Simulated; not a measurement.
# The series with 81 electrons, Tl to Bk¹⁶⁺

One table from this session's results is given with a row withheld; the runs are named, their logs left out.

Program: a radial shooting solver on a logarithmic mesh, Libxc functionals. Level of theory: scalar-relativistic Kohn-Sham, SCAN, spin-polarised, spherical densities, finite nucleus; open shells are filled with parallel spins first. These are calculated values, not measurements, unless marked.

## The atom as given

```
electrons     : 81
ions          : Tl, Bi²⁺, At⁴⁺, Fr⁶⁺, Ac⁸⁺, Pa¹⁰⁺, Np¹²⁺, Am¹⁴⁺, Bk¹⁶⁺
configuration : [Hg] 6p1
```

The outer shells:

[Hg] 6p1
```
[Hg] core
6p [↑ ][  ][  ]
```

The first run:

Settings of this run:

```text
Z 81
configuration [Hg] 6p1
relativity scalar-relativistic
functional scan,scan
spin polarised
nucleus finite rms 5.4759 fm
c 137.035999084
```

Command:

```sh
python run_ks.py task.json out
```

This one command runs every case of the session in turn.

Steps of the session up to this table: Tl; Bi²⁺; At⁴⁺; Fr⁶⁺; Ac⁸⁺; Pa¹⁰⁺; Np¹²⁺; Am¹⁴⁺; Bk¹⁶⁺.

One table of the session follows, with a row left open; its other results are not shown here.

| ion | E (hartree) | ε(5d down) (eV) | ε(6s up) (eV) | ε(6s down) (eV) | ε(6p up) (eV) |
| --- | --- | --- | --- | --- | --- |
| Tl | -20243.7924 | -15.735 | -10.236 | -9.681 | -2.767 |
| Bi²⁺ | ? | ? | ? | ? | ? |
| At⁴⁺ | -22859.9860 | -82.087 | -58.523 | -57.702 | -42.684 |
| Fr⁶⁺ | -24244.1478 | -125.32 | -90.605 | -89.590 | -70.325 |
| Ac⁸⁺ | -25681.1519 | -174.23 | -127.24 | -126.03 | -102.23 |
| Pa¹⁰⁺ | -27171.6485 | -228.50 | -168.25 | -166.83 | -138.14 |
| Np¹²⁺ | -28717.1142 | -287.93 | -213.53 | -211.92 | -177.93 |
| Am¹⁴⁺ | -30318.4419 | -352.39 | -263.05 | -261.23 | -221.48 |
| Bk¹⁶⁺ | -31979.4658 | -421.77 | -316.81 | -314.79 | -268.73 |

Estimate the missing values for Bi²⁺.

The run gave: E (hartree): -21526.7185; ε(5d down) (eV): -45.104; ε(6s up) (eV): -31.371; ε(6s down) (eV): -30.736; ε(6p up) (eV): -19.759. In the column «E (hartree)» it lies between At⁴⁺ (-22859.9860) and Tl (-20243.7924).

What this shows: From Tl to Bk¹⁶⁺ the 6p up level deepens by a factor 97.1 and shrinks by a factor 2.93. The order of these tabulated levels, which need not hold every outer shell, does not change along the series. The configuration is held, so it need not be the ground state of every ion.

Cost: 9 timed runs behind this took 0.25 to 2.9 s of wall time each (median 0.26 s), on one thread of Arm Neoverse V2. The hosts were shared, so the times are rough.
